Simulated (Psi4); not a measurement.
# AsH3 (arsine) at r2SCAN/cc-pVTZ

Aim: the vertical singlet–triplet gap of AsH3 (arsine) at r2SCAN/cc-pVTZ, from 2 runs. 

Program for the calculation: Psi4 1.11.

1 further run of the same task is left out (set aside as unsound or not needed).

**The experiment to reproduce.**

From NIST CCCBDB, for the gas: dipole moment 0.2 D.

The runs below are set against these values where they give the same quantity.

### Step 1. Starting point

The species is AsH3 (4 atoms), meant as a singlet with charge 0. SMILES: `[AsH3]`. Geometry: relaxed at PBE0-D4/def2-TZVP.

Bond lengths: As1–H2 1.522 Å, As1–H3 1.522 Å, As1–H4 1.522 Å. Angles: H2–As1–H3 92.0°, H2–As1–H4 92.0°, H3–As1–H4 92.0°.

### Step 2. Energy and forces at r2SCAN/cc-pVTZ

Input file ash3.xyz:

```xyz
4
AsH3
As    -0.215800     0.487600    -0.346000
H      0.349900     0.630300     1.059400
H     -1.068000    -0.705500     0.061100
H      0.933900    -0.412500    -0.774500
```

Input file ash3.py:

```python
import psi4

psi4.set_memory('1600 MB')
psi4.set_num_threads(1)
psi4.core.set_output_file('run.log', False)

with open('ash3.xyz') as f:
    atoms = ''.join(f.readlines()[2:])
mol = psi4.geometry('0 1\n' + atoms + 'symmetry c1')

options = {'basis': 'cc-pVTZ', 'puream': True, 'e_convergence': 1e-09, 'd_convergence': 1e-08, 'scf_type': 'pk', 'dft_radial_points': 99, 'dft_spherical_points': 590}
psi4.set_options(options)

e, wfn = psi4.gradient("r2scan", return_wfn=True)
psi4.oeprop(wfn, "MULLIKEN_CHARGES", "WIBERG_LOWDIN_INDICES", "DIPOLE", title="R2SCAN")
print('gradient / Eh bohr^-1')
print(e.np.round(6))
print(f'energy = {wfn.energy():.10f} Eh')
```

Started as:

```sh
$ python ash3.py
```

run.log:

```text
[...]
  Running in c1 symmetry.
[...]
  Nuclear repulsion =   35.153177936618192
[...]
  Multiplicity = 1
[...]
  Nalpha       = 18
  Nbeta        = 18
[...]
    Number of basis functions: 85
[...]
   @RKS iter   1: -2236.58452653466702   -1.88858e+00   2.50350e-02 ADIIS/DIIS
[...]
   @RKS iter   9: -2237.69095365446265   -1.72804e-11   4.35788e-09 DIIS
[...]
    Orbital Energies [Eh]
    ---------------------
    Doubly Occupied:
       1A   -425.259186     2A    -53.647878     3A    -47.902800
       4A    -47.902800     5A    -47.901583     6A     -6.931266
       7A     -4.967277     8A     -4.967277     9A     -4.962416
      10A     -1.544905    11A     -1.544905    12A     -1.541369
      13A     -1.541369    14A     -1.539256    15A     -0.604284
      16A     -0.343535    17A     -0.343531    18A     -0.257132
[...]
  @RKS Final Energy: -2237.69095365446265
   => Energetics <=
    Nuclear Repulsion Energy =             35.1531779366181922
    One-Electron Energy =               -3186.3137170863765277
    Two-Electron Energy =                 997.5977868560066781
    DFT Exchange-Correlation Energy =     -84.1282013607108183
    Empirical Dispersion Energy =           0.0000000000000000
    VV10 Nonlocal Energy =                  0.0000000000000000
    Total Energy =                      -2237.6909536544626462
[...]
  -Total Gradient:
     Atom            X                  Y                   Z
    ------   -----------------  -----------------  -----------------
       1       -0.000407816604     0.000898503838    -0.000636009142
       2        0.000244839158     0.000491464942     0.000762234708
       3       -0.000795944149    -0.000486112334     0.000025158898
       4        0.000683429330    -0.000280845670    -0.000593664911
[...]
 Multipole Moments:
 ------------------------------------------------------------------------------------
     Multipole            Electronic (a.u.)      Nuclear  (a.u.)        Total (a.u.)
 ------------------------------------------------------------------------------------
 L = 1.  Multiply by 2.5417464519 to convert [e a0] to [Debye]
 Dipole X            :         -0.8184242            0.8719188            0.0534946
 Dipole Y            :          1.8492826           -1.9702011           -0.1209185
 Dipole Z            :         -1.3121822            1.3979791            0.0857970
 Magnitude           :                                                    0.1576200
[...]
  Mulliken Charges: (a.u.)
   Center  Symbol    Alpha    Beta     Spin     Total
       1    AS    16.46820 16.46820  0.00000  0.06360
       2     H     0.51060  0.51060  0.00000 -0.02120
       3     H     0.51060  0.51060  0.00000 -0.02120
       4     H     0.51060  0.51060  0.00000 -0.02120
   Total alpha = 18.00000, Total beta = 18.00000, Total charge =  0.00000
  Wiberg Bond Indices using Orthogonal Lowdin Orbitals:
[...]
```

Standard output:

```text
gradient / Eh bohr^-1
[[-4.08e-04  8.99e-04 -6.36e-04]
 [ 2.45e-04  4.91e-04  7.62e-04]
 [-7.96e-04 -4.86e-04  2.50e-05]
 [ 6.83e-04 -2.81e-04 -5.94e-04]]
energy = -2237.6909536545 Eh
```

Run time: 83 s. Hardware: 1 thread of Intel Xeon Platinum 8259CL at 2.50GHz (Skylake/Cascade Lake), shared host; peak memory 1.8 GiB.

### Step 3. The triplet: the energy at U-r2SCAN/cc-pVTZ

Input file calc.dat:

```
memory 1600 MB

molecule {
  0 3
  As    -0.215800     0.487600    -0.346000
  H      0.349900     0.630300     1.059400
  H     -1.068000    -0.705500     0.061100
  H      0.933900    -0.412500    -0.774500
  symmetry c1
  no_reorient
  no_com
}

set globals {
  basis                cc-pVTZ
  reference            uks
  puream               true
  e_convergence        1e-09
  d_convergence        1e-08
  scf_type             pk
  dft_radial_points    99
  dft_spherical_points 590
  maxiter              100
}

result, w = energy('r2scan', return_wfn=True)
oeprop(w, 'MULLIKEN_CHARGES', 'LOWDIN_CHARGES', 'QUADRUPOLE')
```

Started as:

```sh
$ psi4 -i calc.dat -o calc.out -n 1
```

calc.out:

```text
[...]
  Running in c1 symmetry.
[...]
  Nuclear repulsion =   35.153177936618192
[...]
  Multiplicity = 3
[...]
  Nalpha       = 19
  Nbeta        = 17
[...]
    Number of basis functions: 85
[...]
   @UKS iter   1: -2236.48613793370441   -1.79019e+00   2.40814e-02 DIIS/ADIIS
[...]
   @UKS iter  16: -2237.47592256601638   -1.18234e-11   9.24559e-09 DIIS
[...]
   @S^2 Observed:                2.008686391E+00
[...]
    Orbital Energies [Eh]
    ---------------------
    Alpha Occupied:
       1A   -425.308121     2A    -53.693736     3A    -47.950796
       4A    -47.948803     5A    -47.947434     6A     -6.980288
       7A     -5.020489     8A     -5.015286     9A     -5.009217
      10A     -1.597055    11A     -1.596506    12A     -1.593162
      13A     -1.587678    14A     -1.586871    15A     -0.646077
      16A     -0.372527    17A     -0.370885    18A     -0.335856
      19A     -0.060045
    Alpha Virtual:
      20A     -0.039581    21A      0.000899    22A      0.160439
      23A      0.164752    24A      0.174887    25A      0.189112
[...]
  @UKS Final Energy: -2237.47592256601638
   => Energetics <=
    Nuclear Repulsion Energy =             35.1531779366181922
    One-Electron Energy =               -3184.5930969472451579
    Two-Electron Energy =                 996.0904955089304167
    DFT Exchange-Correlation Energy =     -84.1264990643201145
    Empirical Dispersion Energy =           0.0000000000000000
    VV10 Nonlocal Energy =                  0.0000000000000000
    Total Energy =                      -2237.4759225660163793
[...]
 Multipole Moments:
 ------------------------------------------------------------------------------------
     Multipole            Electronic (a.u.)      Nuclear  (a.u.)        Total (a.u.)
 ------------------------------------------------------------------------------------
 L = 1.  Multiply by 2.5417464519 to convert [e a0] to [Debye]
 Dipole X            :         12.9995447          -13.0496927           -0.0501480
 Dipole Y            :        -29.4766714           29.4855857            0.0089143
 Dipole Z            :         20.9020726          -20.9230477           -0.0209750
 Magnitude           :                                                    0.0550840
 L = 2.  Multiply by 1.3450342976 to convert [e a0^2] to [Debye ang]
 Quadrupole XX       :        -29.1952454           13.1130263          -16.0822192
 Quadrupole XY       :         11.1881493          -10.2975669            0.8905824
[...]
  Mulliken Charges: (a.u.)
   Center  Symbol    Alpha    Beta     Spin     Total
       1    AS    17.16030 15.74271  1.41759  0.09698
       2     H     0.68296  0.38256  0.30040 -0.06552
       3     H     0.47361  0.49223 -0.01862  0.03416
       4     H     0.68313  0.38250  0.30063 -0.06562
   Total alpha = 19.00000, Total beta = 17.00000, Total charge =  0.00000
  Lowdin Charges: (a.u.)
   Center  Symbol    Alpha    Beta     Spin     Total
       1    AS    17.06539 15.55536  1.51003  0.37925
       2     H     0.69379  0.46263  0.23116 -0.15641
[...]
```

Wall time 73 s (1 thread of Intel Xeon Platinum 8259CL at 2.50GHz (Skylake/Cascade Lake), shared host); peak memory 1.8 GiB.

### Step 4. Results

Level: r2SCAN/cc-pVTZ.

| quantity | value |
| --- | --- |
| singlet: total energy | -2237.69095 Eh |
| singlet: dipole moment | 0.40 D |
| singlet: HOMO energy | -7.00 eV |
| singlet: LUMO energy | 0.03 eV |
| singlet: HOMO–LUMO gap | 7.03 eV |
| singlet: largest force on an atom | 0.060 eV/Å |
| triplet: total energy | -2237.47592 Eh |
| triplet: dipole moment | 0.14 D |
| triplet: HOMO energy (highest over α and β) | -1.63 eV |
| triplet: ⟨S²⟩ | 2.009 |
| vertical energy of the triplet above the singlet | 5.851 eV |

**Reading.** At this shape the triplet lies 5.85 eV (565 kJ/mol) above the singlet. At r2SCAN/cc-pVTZ: The measured dipole moment is 0.20 D (NIST CCCBDB); the computed value is 0.20 D (100 %) too high.
